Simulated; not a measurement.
# Ti2Ga: the cost of one run

Computed with an electronic-structure code (DFT PBE, scalar-relativistic, plane waves, PAW, unless a step's input says otherwise).

1 further run of the same task is left out (set aside as unsound or not needed).

### 1 The system as given

It takes space group P6_3/mmc (No. 194, hexagonal). The conventional cell has a = 4.530 Å, b = 4.530 Å, c = 5.469 Å, α = 90.00°, β = 90.00°, γ = 120.00°. Ti (site symmetry -6m2) has 5 Ga at 2.62 to 2.73 Å and 6 Ti at 2.95 Å as nearest neighbours. Ti (site symmetry -3m) is surrounded by 8 Ti at 2.73 to 2.95 Å and 6 Ga at 2.95 Å. Ga (site symmetry -6m2) has 11 Ti at 2.62 to 2.95 Å as nearest neighbours.

Coordinates:

```cif
data_structure
_symmetry_space_group_name_H-M 'P 1'
_symmetry_Int_Tables_number 1
_cell_length_a 4.5302
_cell_length_b 4.5302
_cell_length_c 5.4692
_cell_angle_alpha 90.000
_cell_angle_beta 90.000
_cell_angle_gamma 120.000
_cell_volume 97.21
loop_
_atom_site_label
_atom_site_type_symbol
_atom_site_fract_x
_atom_site_fract_y
_atom_site_fract_z
_atom_site_occupancy
Ti1 Ti 0.33333 0.66667 0.75000 1
Ti2 Ti 0.66667 0.33333 0.25000 1
Ti3 Ti 0.00000 0.00000 0.00000 1
Ti4 Ti 0.00000 0.00000 0.50000 1
Ga1 Ga 0.33333 0.66667 0.25000 1
Ga2 Ga 0.66667 0.33333 0.75000 1
```

At a tolerance of 0.05 Å it has space group P6_3/mmc (No. 194); it has 16.20 Å³/atom, an uncorrected energy of -0.40 eV/atom over the elements.

### 2 Electronic structure at the relaxed geometry

input.yaml

```yaml
crystal:
  lattice:
    - [4.5302452647, 0.0, 0.0]
    - [-2.2651226323, 3.9233074846, 0.0]
    - [0.0, 0.0, 5.4691537749]
  atoms:
    - { symbol: Ti, position: [0.3333333333, 0.6666666667, 0.75] }
    - { symbol: Ti, position: [0.6666666667, 0.3333333333, 0.25] }
    - { symbol: Ti, position: [0.0, 0.0, 0.0] }
    - { symbol: Ti, position: [0.0, 0.0, 0.5] }
    - { symbol: Ga, position: [0.3333333333, 0.6666666667, 0.25] }
    - { symbol: Ga, position: [0.6666666667, 0.3333333333, 0.75] }
basis:
  ecutwfc: 420
kpoints:
  mp_grid: { grid: [12, 12, 8] }
  band_path:
    path:
      - [[0.0, 0.0, 0.0], [0.5, 0.0, 0.0], [0.33333333, 0.33333333, 0.0], [0.0, 0.0, 0.0], [0.0, 0.0, 0.5], [0.5, 0.0, 0.5], [0.33333333, 0.33333333, 0.5], [0.0, 0.0, 0.5]]
      - [[0.5, 0.0, 0.5], [0.5, 0.0, 0.0]]
      - [[0.33333333, 0.33333333, 0.5], [0.33333333, 0.33333333, 0.0]]
    npoints: 14
hamiltonian:
  xc: pbe
scf:
  occupations: { method: gaussian, width: 0.1 }
  n_extra_bands: 15
output:
  forces: true
  stress: true
  eigenvalues: true
  populations: true
  dos: { projected: true, de: 0.02, nscf_kmesh: { grid: [15, 15, 10] } }
  bader: true
```

The run is started by

```console
> dft run input.yaml --threads 1 --pin off --max-ram 2560MiB --backend cpu --events-out ev --progress --plain --runs-dir out
```

**Question.** How long does this run take on 1 thread of Intel Xeon Platinum 8259CL at 2.50GHz (Skylake/Cascade Lake), shared host, and how much memory does it need?

About 2.5 min, with a peak of 0.81 GiB.
